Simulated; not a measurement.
# Ag2O3: Cd on a Ag site, part 4 of 4

Aim: put Cd on a Ag site into a supercell of Ag2O3, relax it, and see where its spin, its levels and any extra charge sit.

DFT PBE, scalar-relativistic, plane waves, PAW. The steps go on from the part before.

### 6 Charge state +1 at the neutral geometry

A uniform background compensates the charge; no finite-size correction is applied.

The input, input.yaml:

```yaml
crystal:
  lattice:
    - [-4.904, 4.904, 4.904]
    - [4.904, -4.904, 4.904]
    - [4.904, 4.904, -4.904]
  atoms:
    - { symbol: Cd, position: [0.2497223477, 0.2489714166, 0.2494470397], spin: 0.2 }
    - { symbol: Ag, position: [0.7497818364, 0.7497811532, 0.249517556] }
    - { symbol: Ag, position: [0.7491681784, 0.2490831803, 0.7489844045] }
    - { symbol: Ag, position: [0.2501190267, 0.750128208, 0.7499884113] }
    - { symbol: Ag, position: [0.7557992909, 0.4911469569, 0.5078291292] }
    - { symbol: Ag, position: [0.2479669803, 0.0030043355, 0.5109518346] }
    - { symbol: Ag, position: [0.2510111601, 0.4962962961, -0.0114831129] }
    - { symbol: Ag, position: [0.7438015682, 0.0081837599, -0.008568245] }
    - { symbol: Ag, position: [0.4919151999, 0.5081435593, 0.755163914] }
    - { symbol: Ag, position: [0.0077177075, -0.0084570291, 0.7431784743] }
    - { symbol: Ag, position: [0.0022566924, 0.5105259522, 0.2480259319] }
    - { symbol: Ag, position: [0.497027115, -0.0124091239, 0.2512256135] }
    - { symbol: Ag, position: [0.5069098123, 0.7551764616, 0.4908512735] }
    - { symbol: Ag, position: [-0.0107598921, 0.2509590804, 0.4964841381] }
    - { symbol: Ag, position: [-0.0078696765, 0.7439397779, 0.0082298417] }
    - { symbol: Ag, position: [0.5109525558, 0.2487839423, 0.0026495051] }
    - { symbol: O, position: [-0.0241404668, 0.1912503594, 0.2475583827], spin: 0.2 }
    - { symbol: O, position: [0.4982028307, 0.6271075603, 0.2337872546] }
    - { symbol: O, position: [0.4980432643, 0.1337866196, 0.7492568929] }
    - { symbol: O, position: [-0.0023236541, 0.6817930917, 0.7626136987] }
    - { symbol: O, position: [0.2508223256, 0.5229023646, 0.3082856867], spin: 0.2 }
    - { symbol: O, position: [0.7506104498, 0.000626749, 0.3646555447] }
    - { symbol: O, position: [0.7374659094, 0.5022665045, 0.8163794178] }
    - { symbol: O, position: [0.266055889, 0.001762679, 0.8718490155] }
    - { symbol: O, position: [0.2485414266, -0.0247869389, 0.1909144791], spin: 0.2 }
    - { symbol: O, position: [0.7494592395, 0.4993127842, 0.1333490507] }
    - { symbol: O, position: [0.7615130307, -0.003721123, 0.681268408] }
    - { symbol: O, position: [0.2339791987, 0.4982950253, 0.6282256719] }
    - { symbol: O, position: [0.3085325154, 0.2518209741, 0.5235436502], spin: 0.2 }
    - { symbol: O, position: [0.8186204091, 0.7367256032, 0.5020378627] }
    - { symbol: O, position: [0.870908564, 0.2654913217, 0.0005508754] }
    - { symbol: O, position: [0.3660914456, 0.7495926099, 0.0007232227] }
    - { symbol: O, position: [0.5237832551, 0.3091379067, 0.2513811414], spin: 0.2 }
    - { symbol: O, position: [0.0015186483, 0.8728184477, 0.2659564429] }
    - { symbol: O, position: [0.0008136707, 0.3630872389, 0.7496014128] }
    - { symbol: O, position: [0.5024993076, 0.8158900188, 0.7368753357] }
    - { symbol: O, position: [0.1900203617, 0.2475537419, -0.0240590173], spin: 0.2 }
    - { symbol: O, position: [0.6837326618, 0.7626494412, -0.0032465965] }
    - { symbol: O, position: [0.6265735466, 0.2323656728, 0.4972740225] }
    - { symbol: O, position: [0.1367484233, 0.7494104542, 0.4983999101] }
magnetization:
  spin_polarized: true
total_charge: 1
basis:
  ecutwfc: 420
  fft_grid_basis: typed
kpoints:
  mp_grid: { grid: [2, 2, 2] }
hamiltonian:
  xc: pbe
scf:
  occupations: { method: gaussian, width: 0.05 }
output:
  forces: true
  stress: false
  eigenvalues: true
  bader: true
  write_density: true
  volumetric_format: npy
  populations: true
```

Launch:

```bash
$ dft run input.yaml --threads 4 --pin off --max-ram 10240MiB --backend cpu --events-out ev --progress --plain --runs-dir out
```

The program printed:

```text
Warning: RAYON_NUM_THREADS=4 ignored (pool sized by the plan → 4); use --threads N
Engine: dft, aarch64-unknown-linux-gnu
Pseudopotentials: kind: paw
Pseudopotential: Cd, paw, valence charge 20, recommended cutoff 420 eV (normal), Cd.paw
Pseudopotential: Ag, paw, valence charge 19, recommended cutoff 420 eV (normal), Ag.paw
Pseudopotential: O, paw, valence charge 6, recommended cutoff 420 eV (normal), O.paw
Functional definition: PBE
  parameter kappa = 0.804
  parameter beta = 0.06672455060314922
  exchange = pbe_x(kappa = kappa, mu = beta*pi^2/3)
  correlation = pbe_c(beta = beta)
Crystal: 40 atoms, lattice volume = 471.749 Å³
Basis set: ecut = 420 eV, 9213 PW (Γ), exchange–correlation on 120×120×120 points (8 copies of the dense FFT grid, shifted against one another)
Bands: 270, of which v1, the nominal top of the filled ones, is band 224 counted from 1 (223 counted from 0)
Symmetry: 1 space group operations
Space group: P1 (ITA 1), of the structure as read, at distance tolerance 7.8e-5 Å
Magnetic group: BNS 1.1 (UNI 1), of the structure as read, at distance tolerance 7.8e-5 Å
k-points: 8
Non-local potential: Cd, projectors of the file, l = 0: 3, l = 1: 2, l = 2: 2, l = 3: 1
Non-local potential: Ag, projectors of the file, l = 0: 3, l = 1: 2, l = 2: 2, l = 3: 1
Non-local potential: O, projectors of the file, l = 0: 2, l = 1: 2, l = 2: 1
PAW form: soft (Blöchl's): semilocal exchange-correlation on the pseudo side does not see the compensation charge
PAW one-centre angular grid: Cd, 590 points (default); XC on 64 Gauss nodes
PAW one-centre angular grid: Ag, 590 points (default); XC on 64 Gauss nodes
PAW one-centre angular grid: O, 110 points (default); XC on 64 Gauss nodes
Initial density: superposition of atomic densities (chi_scale 0.1, normalization cell, long waves kept (reshape's long-wave potential 0.13 eV rms))
Starting moments: Σ|m| = 1.4 μB on 7 of 40 sites
Initial wavefunctions: pseudopotential atomic-orbital guess
Functional: x = pbe(κ = 0.804, μ = 0.2195149727645171), c = pbe(β = 0.06672455060314922)
SCF iter   1: F=—  HF=-135681.299596 eV  |F-HF|=—  |Δ(HF+E_count)|=         —  Δρ=4.50e-2 (↑4.12e-2 ↓4.50e-2)  dr2=2.96e1  dr2_m=1.51e-1  M=0.166 μB ∫|m|=0.438 μB  β_m=0.30  ethr=3.10e-3  ⟨swp⟩=5.0  Hψ=13344  notcnv=0  defer=100
preconditioner: auto → Kerker (q_TF=auto, 2.705 Å⁻¹)  [metal: Δε(μ)=0.056 eV  Ē_g=12.093 eV  σ=0.050 eV  W_gap=0.46  n_scr=140 (ndim 8)  ℏωp=30.6 eV  f_vac=0.025  D(μ)=11.44/eV (n_scr^D=78)]
spin=Collinear: Kerker preconditioning applied to the charge; magnetization (m = ρ↑ − ρ↓) channel mixes plain (no charge-response kernel on spin).
SCF iter   2: F=—  HF=-135678.462429 eV  |F-HF|=—  |Δ(HF+E_count)|=    2.84e0  Δρ=2.88e-2 (↑2.72e-2 ↓2.88e-2)  dr2=9.31e0  dr2_m=7.10e-2  M=0.391 μB ∫|m|=0.513 μB  β_m=0.30  ethr=3.10e-3  ⟨swp⟩=2.0  Hψ=7289  notcnv=0  defer=597
SCF iter   3: F=—  HF=-135677.212934 eV  |F-HF|=—  |Δ(HF+E_count)|=    1.25e0  Δρ=1.38e-2 (↑1.38e-2 ↓1.38e-2)  dr2=2.47e0  dr2_m=3.90e-2  M=0.356 μB ∫|m|=0.472 μB  β_m=0.30  ethr=2.08e-3  ⟨swp⟩=2.2  Hψ=8076  notcnv=0  defer=599
SCF iter   4: F=—  HF=-135676.815713 eV  |F-HF|=—  |Δ(HF+E_count)|=   3.97e-1  Δρ=4.99e-3 (↑4.99e-3 ↓4.87e-3)  dr2=6.59e-1  dr2_m=2.11e-2  M=0.412 μB ∫|m|=0.492 μB  β_m=0.30  ethr=5.52e-4  ⟨swp⟩=2.2  Hψ=8604  notcnv=0  defer=590
SCF iter   5: F=—  HF=-135676.757070 eV  |F-HF|=—  |Δ(HF+E_count)|=   5.86e-2  Δρ=4.57e-3 (↑4.57e-3 ↓3.30e-3)  dr2=2.00e-1  dr2_m=1.20e-2  M=0.428 μB ∫|m|=0.494 μB  β_m=0.30  ethr=1.47e-4  ⟨swp⟩=2.0  Hψ=7130  notcnv=0  defer=590
SCF iter   6: F=—  HF=-135676.741364 eV  |F-HF|=—  |Δ(HF+E_count)|=   1.57e-2  Δρ=2.97e-3 (↑1.77e-3 ↓2.97e-3)  dr2=2.29e-1  dr2_m=8.30e-3  M=0.417 μB ∫|m|=0.471 μB  β_m=0.30  ethr=4.47e-5  ⟨swp⟩=2.1  Hψ=7697  notcnv=0  defer=588
SCF iter   7: F=—  HF=-135676.723036 eV  |F-HF|=—  |Δ(HF+E_count)|=   1.83e-2  Δρ=1.74e-3 (↑1.67e-3 ↓1.74e-3)  dr2=3.13e-2  dr2_m=5.17e-3  M=0.420 μB ∫|m|=0.466 μB  β_m=0.30  ethr=4.47e-5  ⟨swp⟩=2.0  Hψ=4291  notcnv=0  defer=588
Mixer restart at iter 7: flushing history
spin-set hold released at iteration 7 (site moments contracting): the magnetisation degrees of freedom join the quasi-Newton model from the next iteration; the mixer history was flushed
SCF iter   8: F=—  HF=-135676.722690 eV  |F-HF|=—  |Δ(HF+E_count)|=   3.45e-4  Δρ=1.35e-3 (↑1.26e-3 ↓1.35e-3)  dr2=2.33e-2  dr2_m=3.58e-3  M=0.414 μB ∫|m|=0.453 μB  β_m=0.65  ethr=6.98e-6  ⟨swp⟩=1.2  Hψ=4597  notcnv=0  defer=588
SCF iter   9: F=—  HF=-135676.723656 eV  |F-HF|=—  |Δ(HF+E_count)|=   9.66e-4  Δρ=8.42e-4 (↑8.42e-4 ↓3.10e-4)  dr2=6.78e-3  dr2_m=5.18e-4  M=0.395 μB ∫|m|=0.416 μB  β_m=0.70  ethr=5.20e-6  ⟨swp⟩=2.2  Hψ=6948  notcnv=0  defer=588
[... 13 lines left out ...]
SCF iter  23: F=—  HF=-135676.724022 eV  |F-HF|=—  |Δ(HF+E_count)|=   4.23e-7  Δρ=7.32e-6 (↑5.97e-6 ↓7.32e-6)  dr2=7.57e-7  dr2_m=7.73e-8  M=0.342 μB ∫|m|=0.351 μB  β_m=0.99  ethr=6.20e-11  ⟨swp⟩=2.0  Hψ=7320  notcnv=0  defer=582
SCF iter  24: F=—  HF=-135676.724022 eV  |F-HF|=—  |Δ(HF+E_count)|=   4.17e-7  Δρ=7.94e-6 (↑7.81e-6 ↓7.94e-6)  dr2=1.26e-6  dr2_m=6.32e-8  M=0.334 μB ∫|m|=0.343 μB  β_m=0.87  ethr=6.20e-11  ⟨swp⟩=2.0  Hψ=7320  notcnv=0  defer=582
SCF iter  25: F=—  HF=-135676.724023 eV  |F-HF|=—  |Δ(HF+E_count)|=   8.75e-7  Δρ=1.09e-5 (↑1.09e-5 ↓8.99e-6)  dr2=2.34e-6  dr2_m=3.84e-8  M=0.312 μB ∫|m|=0.321 μB  β_m=0.66  ethr=6.20e-11  ⟨swp⟩=3.0  Hψ=9296  notcnv=0  defer=582
SCF iter  26: F=—  HF=-135676.724024 eV  |F-HF|=—  |Δ(HF+E_count)|=   3.53e-7  Δρ=5.17e-6 (↑5.17e-6 ↓4.30e-6)  dr2=6.88e-7  dr2_m=1.73e-8  M=0.290 μB ∫|m|=0.298 μB  β_m=0.66  ethr=6.20e-11  ⟨swp⟩=3.0  Hψ=9490  notcnv=0  defer=582
SCF iter  27: F=—  HF=-135676.724024 eV  |F-HF|=—  |Δ(HF+E_count)|=   2.71e-7  Δρ=4.64e-6 (↑4.55e-6 ↓4.64e-6)  dr2=5.70e-7  dr2_m=2.02e-8  M=0.267 μB ∫|m|=0.275 μB  β_m=0.65  ethr=6.20e-11  ⟨swp⟩=3.1  Hψ=9330  notcnv=0  defer=582
SCF iter  28: F=—  HF=-135676.724024 eV  |F-HF|=—  |Δ(HF+E_count)|=   8.30e-8  Δρ=4.64e-6 (↑4.64e-6 ↓3.97e-6)  dr2=4.96e-7  dr2_m=1.02e-8  M=0.251 μB ∫|m|=0.258 μB  β_m=0.54  ethr=6.20e-11  ⟨swp⟩=2.2  Hψ=7437  notcnv=0  defer=582
SCF iter  29: F=—  HF=-135676.724024 eV  |F-HF|=—  |Δ(HF+E_count)|=   1.11e-8  Δρ=3.41e-6 (↑2.38e-6 ↓3.41e-6)  dr2=1.78e-7  dr2_m=6.36e-9  M=0.247 μB ∫|m|=0.254 μB  β_m=0.46  ethr=6.20e-11  ⟨swp⟩=2.0  Hψ=6976  notcnv=0  defer=582
SCF iter  30: F=—  HF=-135676.724024 eV  |F-HF|=—  |Δ(HF+E_count)|=   1.19e-8  Δρ=1.59e-6 (↑1.59e-6 ↓1.14e-6)  dr2=4.80e-8  dr2_m=4.52e-9  M=0.244 μB ∫|m|=0.251 μB  β_m=0.53  ethr=2.23e-11  ⟨swp⟩=9.3  Hψ=17684  notcnv=0
SCF iter  31: F=—  HF=-135676.724024 eV  |F-HF|=—  |Δ(HF+E_count)|=  2.91e-10  Δρ=9.79e-7 (↑8.53e-7 ↓9.79e-7)  dr2=1.76e-8  dr2_m=1.27e-9  M=0.241 μB ∫|m|=0.248 μB  β_m=0.56  ethr=1.07e-11  ⟨swp⟩=3.0  Hψ=11535  notcnv=0
SCF iter  32: F=-135676.724024 eV  HF=-135676.724024 eV  |F-HF|=4.31e-9  |Δ(HF+E_count)|=   4.02e-9  Δρ=6.48e-7 (↑6.21e-7 ↓6.48e-7)  dr2=9.79e-9  dr2_m=2.06e-10  M=0.242 μB ∫|m|=0.249 μB  ethr=3.93e-12  ⟨swp⟩=2.5  Hψ=8047  notcnv=0
SCF 1 converged in 32 iterations: F = -135676.724024 eV  dr2 = 9.79e-9
SCF converged after 32 iterations
Magnetization: 0.2421 μB (224.1210 up, 223.8790 down)
Absolute magnetization: 0.2487 μB (∫|ρ↑−ρ↓|, with the PAW one-centre terms)
Spin contamination: 0.0005 ħ² per cell (⟨S²⟩ above its minimum at these occupations)
Per-site moments (μB) at R_I (Å): [(0.0003861612310041097, 0.9080843606170729), (0.011645458232325583, 0.8143817921355944), (0.011839653857627587, 0.8132580613438327), (0.011367508151544883, 0.8142979252375471), (0.0047418679416657734, 0.8125994083753405), (0.0017883616493987145, 0.8073337390368758), (0.00167094231376849, 0.8069325010195307), (0.005098191176131675, 0.8123961124332376), (0.005107167475277132, 0.8122786653208636), (0.004618810151892815, 0.8128779511351041), (0.0017356966850920767, 0.806897647376055), (0.001809902408991253, 0.8066019804963841), (0.004905769081782066, 0.8124550021584114), (0.0019089137155528103, 0.8069802168230127), (0.00492246497900614, 0.8117754797508512), (0.0017864545383340935, 0.8068011851829647), (0.006448634243344441, 0.8069802168230127), (0.002959356032787683, 0.8148705561143809), (0.005634251220301511, 0.8151112870551784), (0.01008737784638148, 0.8230643817079454), (0.006154027343816848, 0.806897647376055), (0.00531616977765132, 0.815647036332222), (0.010781958753204184, 0.8236304579052405), (0.002687463098213965, 0.8142979252375471), (0.005950239196979181, 0.8066019804963841), (0.005357281376896238, 0.81635603007621), (0.010908289690811833, 0.8238181537497917), (0.002807202519572026, 0.8145344134886638), (0.0061578270356911526, 0.8073337390368758), (0.010009427171511473, 0.8231580286674718), (0.0029150134379723872, 0.8132580613438327), (0.005427326228298963, 0.815340944810541), (0.005916859724136201, 0.8068011851829647), (0.0028413537216805626, 0.8143817921355944), (0.005324673884449678, 0.8152348847087276), (0.010650191209080026, 0.8230295543574205), (0.005604120319981382, 0.8069325010195307), (0.010612892366125854, 0.8230139630965025), (0.0027909286607017926, 0.813622170965351), (0.004999422249417012, 0.814953865287594)]
Free energy (F): -135676.724024 eV
Harris-Foulkes:  -135676.724024 eV  (|F-HF|=4.31e-9)
Internal energy: -135676.684476 eV  (E = F + TS)
E sigma→0 (E₀):  -135676.704250 eV
Entropy (-TS):   -0.039548 eV (-0.989 meV/atom)
Fermi energy:    11.764890 eV
--- Per-component energies (eV) ---
  E_band       = -5077.110732
  E_kinetic    = 12531.970557
  E_local      = -48934.749194  (includes V_loc(G=0)·N_el)
  E_nonlocal   = 2379.042732
  E_hartree    = 21190.150727
  E_xc         = -4695.700576
  E_vxc        = -5973.454357  (∫ρ·V_xc dr)
  E_paw        = -66340.976679  (= ΣΔE_a)
  E_vpaw       = -7460.285780  (= ΣTr[D̂ρ^β])
  E_aug_tail   = 0.062193  (compensation charges beyond the density's cutoff)
  E_ewald      = -51806.484236
  E_smearing   = -0.039548  (= −TS)
  E_closure    = 0.000000  (closes the sum)
  E_deformation_potential = 18.108218  (in the stress; not in F)
  Σ components = -135676.724024   (vs F -135676.724024, Δ=0.00e0)
--- Forces (eV/Å), atoms counted from 1 ---
  atom   1  Cd    -0.00742001     0.00341957     0.00843484
  atom   2  Ag     0.01482614     0.01886587    -0.01012276
  atom   3  Ag    -0.00173514    -0.01703994    -0.01312008
  atom   4  Ag    -0.00935573     0.00867142    -0.02230473
  atom   5  Ag    -0.08970035    -0.05096641    -0.01644646
  atom   6  Ag    -0.01228596     0.04746973     0.08502726
  atom   7  Ag     0.00425220    -0.02135776    -0.05919769
  atom   8  Ag     0.05857795     0.07305479     0.00903585
  atom   9  Ag    -0.05736918     0.01098314    -0.07926183
  atom  10  Ag     0.07049270     0.01435654     0.07065430
  atom  11  Ag     0.03443130     0.07515822     0.02250698
  atom  12  Ag    -0.04657962    -0.10912040     0.00901214
  atom  13  Ag    -0.02007632    -0.07070911    -0.06662241
  atom  14  Ag    -0.06053020    -0.00873527    -0.06590908
  atom  15  Ag    -0.00151939     0.07778697     0.03912911
  atom  16  Ag     0.08361366    -0.00059049     0.02947515
  atom  17  O      0.01831851    -0.04660709     0.01570138
  atom  18  O      0.03500489     0.01694713    -0.00511480
  atom  19  O     -0.03495858     0.01617999     0.04368373
  atom  20  O     -0.02741307    -0.00315366     0.06565579
  atom  21  O     -0.03420295    -0.00946254     0.04216361
  atom  22  O     -0.00429823     0.02342092    -0.01130169
  atom  23  O     -0.04782983    -0.00742759     0.00592404
  atom  24  O      0.02510344    -0.03604471    -0.03949115
  atom  25  O      0.02592369     0.01813637    -0.02284737
  atom  26  O     -0.01179440    -0.01797635    -0.00917969
  atom  27  O      0.04633821     0.00955710    -0.00863415
  atom  28  O     -0.00222232     0.02202440     0.02769623
  atom  29  O      0.02927690    -0.00196855    -0.03382713
  atom  30  O      0.00868019    -0.06110025     0.01324402
  atom  31  O     -0.01188205     0.02844187    -0.03870424
  atom  32  O     -0.00844581    -0.01352027     0.01459268
  atom  33  O     -0.01751227     0.03911215    -0.01551052
  atom  34  O     -0.04282737    -0.02692188     0.00199360
  atom  35  O      0.02387578    -0.03393633     0.00085017
  atom  36  O      0.02702169     0.00320333    -0.04066223
  atom  37  O     -0.03785318     0.01158417     0.01848357
  atom  38  O     -0.00738401     0.03517413    -0.00965956
  atom  39  O      0.05379026    -0.00831786     0.06436739
  atom  40  O      0.03566319    -0.00859969    -0.01970621
  max |Σ_I F_I| component: 8.32e-6 eV/Å
--- Band table (eV; the first three rows and the last of 16) ---
[... 4 lines left out ...]
--- Löwdin populations: 40 sites ---
  site symbol       q [e]    m [muB]
     0     Cd     18.4514     0.0003
     1     Ag     17.4790     0.0109
     2     Ag     17.4805     0.0111
     3     Ag     17.4803     0.0106
     4     Ag     17.8100     0.0046
     5     Ag     17.7599     0.0015
     6     Ag     17.7616     0.0014
     7     Ag     17.8059     0.0049
     8     Ag     17.8062     0.0049
     9     Ag     17.8094     0.0045
    10     Ag     17.7609     0.0015
    11     Ag     17.7595     0.0015
    12     Ag     17.8066     0.0047
    13     Ag     17.7601     0.0017
    14     Ag     17.8070     0.0047
    15     Ag     17.7611     0.0015
    16      O      6.7792     0.0075
    17      O      6.7076     0.0034
    18      O      6.7475     0.0066
    19      O      6.7130     0.0118
    20      O      6.7773     0.0071
    21      O      6.7476     0.0062
    22      O      6.7123     0.0126
    23      O      6.7075     0.0031
    24      O      6.7801     0.0069
    25      O      6.7466     0.0063
    26      O      6.7134     0.0127
    27      O      6.7063     0.0032
    28      O      6.7803     0.0072
    29      O      6.7139     0.0117
    30      O      6.7074     0.0033
    31      O      6.7475     0.0064
    32      O      6.7796     0.0069
    33      O      6.7069     0.0033
    34      O      6.7484     0.0062
    35      O      6.7116     0.0124
    36      O      6.7785     0.0065
    37      O      6.7118     0.0124
    38      O      6.7078     0.0032
    39      O      6.7489     0.0059
  spilling = 0.004508 (of n_electrons = 448.000000)
--- Bader charges: 40 sites ---
  site symbol  charge [e]  shift [e]    m [muB]
     0     Cd      1.3728     0.0020     0.0004
     1     Ag      1.4141     0.0028     0.0122
     2     Ag      1.4130     0.0028     0.0124
     3     Ag      1.4131     0.0027     0.0119
     4     Ag      1.1149     0.0029     0.0053
     5     Ag      1.1603     0.0045     0.0020
     6     Ag      1.1584     0.0044     0.0018
     7     Ag      1.1186     0.0030     0.0057
     8     Ag      1.1185     0.0029     0.0057
     9     Ag      1.1157     0.0029     0.0052
    10     Ag      1.1589     0.0045     0.0019
    11     Ag      1.1602     0.0046     0.0020
    12     Ag      1.1182     0.0030     0.0054
    13     Ag      1.1600     0.0045     0.0021
    14     Ag      1.1175     0.0029     0.0055
    15     Ag      1.1587     0.0045     0.0019
    16      O     -0.7903     0.0023     0.0071
    17      O     -0.7396     0.0022     0.0032
    18      O     -0.7789     0.0024     0.0060
    19      O     -0.7371     0.0015     0.0109
    20      O     -0.7884     0.0023     0.0068
    21      O     -0.7796     0.0025     0.0057
    22      O     -0.7365     0.0014     0.0117
    23      O     -0.7393     0.0022     0.0029
    24      O     -0.7912     0.0024     0.0066
    25      O     -0.7785     0.0024     0.0058
    26      O     -0.7372     0.0015     0.0118
    27      O     -0.7382     0.0022     0.0030
    28      O     -0.7915     0.0023     0.0068
    29      O     -0.7375     0.0015     0.0108
    30      O     -0.7395     0.0023     0.0031
    31      O     -0.7790     0.0024     0.0058
    32      O     -0.7906     0.0023     0.0065
    33      O     -0.7388     0.0022     0.0031
    34      O     -0.7798     0.0024     0.0057
    35      O     -0.7358     0.0015     0.0115
    36      O     -0.7895     0.0023     0.0062
    37      O     -0.7356     0.0015     0.0115
    38      O     -0.7400     0.0023     0.0030
    39      O     -0.7804     0.0025     0.0054
  estimated error of the sums over rays = 5.1e-4 e
```

Run time: 3.8 min. Hardware: 4 threads of Arm Neoverse V1, shared host; peak memory 3.2 GiB.

Change of density from the neutral defect, for each electron.

Change of density from the neutral defect, for each electron in a lattice plane of the grid's cell (edges 8.49 and 8.49 Å, at 0.248 of the third edge), which holds Cd and Ag and O.

Ten even steps from ' ' (-25.35 × 10⁻³ e/Å³) to '@' (3.45 × 10⁻³ e/Å³):
```
%%%%**    %%**##%%%%%%@@++**%%%%%%%%##****%%%%%%
%%%%##**####%%%%%%%%######%%%%%%%%%%%%%%%%%%%%%%
%%%%%%%%%%%%%%%%%%%%%%%%%%%%%%%%%%%%%%%%%%%%%%%%
%%%%%%%%%%%%%%%%%%%%%%%%%%####%%%%****@@%%%%%%%%
%%%%%%%%%%%%%%%%%%%%%%%%%%##%%%%**======##%%%%##
%%%%%%%%%%%%%%%%%%%%%%%%%%%%%%%%%%@@****%%%%####
%%%%%%%%%%%%%%%%%%%%%%%%%%%%%%%%%%%%##%%%%%%%%%%
######%%%%%%%%####**##%%%%%%%%%%%%%%%%%%%%%%%%%%
++@@%%%%%%##**@@  ..**%%%%%%##%%**##%%%%%%%%%%**
++####%%%%**..******##%%%%####++==**%%%%%%####++
==##%%%%%%##**%%%%%%%%%%%%##**++####%%%%%%##%%##
##%%%%%%%%####%%%%%%%%%%%%%%%%%%%%%%%%%%%%##%%##
%%%%%%%%%%%%%%%%%%%%%%%%%%%%%%%%%%%%%%%%%%%%%%%%
##**##%%%%%%####%%%%%%########%%%%%%%%%%%%%%%%%%
..++##%%####**##%%%%##++::**##%%%%%%%%%%%%%%##**
####%%%%%%####%%%%%%##++**##%%%%%%%%%%%%%%%%####
%%%%%%%%%%%%%%%%%%%%%%##%%%%%%%%%%%%%%%%%%%%%%%%
%%%%%%%%%%%%##%%%%%%%%%%########%%%%%%%%%%%%%%%%
%%%%%%%%##%%**##%%%%%%##==##%%##%%%%%%####++**##
%%%%##**##**::##%%%%####++**####%%%%%%**==++####
```
Columns run along the first of these edges and rows up along the second, over one cell in 24 and 20 even steps from the bottom left corner. Atoms in the plane (fractional): Cd at (0.25, 0.25), Ag at (0.75, 0.75), Ag at (0.99, 0.50), Ag at (0.51, 0.00), O at (0.31, 0.52), O at (0.87, 0.00), O at (0.19, 0.98), O at (0.63, 0.50).

> Does the defect hold the charge?

- The hole is spread through the supercell, as for a shallow or band-like state: about 15 % lies on the atoms within 3.2 Å of the site, which are 20 % of all atoms.
- The moment goes from 0.0 to 0.2 μB.

### 7 Results

This closing draws on all 4 parts.

```
                                quantity                                    value
gap of the perfect supercell on its mesh                             none (metal)
                          neutral defect  moment 0.00 μB, largest force 0.05 eV/Å
                               charge +1  moment 0.24 μB, largest force 0.12 eV/Å
```

In words: The state is spread through the supercell, as for a shallow or band-like state: about 15 % lies on the atoms within 3.2 Å of the site, which are 20 % of all atoms. Its character is O 2p (60 %) and Ag 4d (30 %). The hole is spread through the supercell, as for a shallow or band-like state: about 15 % lies on the atoms within 3.2 Å of the site, which are 20 % of all atoms. The moment goes from 0.0 to 0.2 μB. The supercell is small: defect states overlap with their copies. Some metallic runs here have no spin polarisation while others do, so their energies compare only roughly.
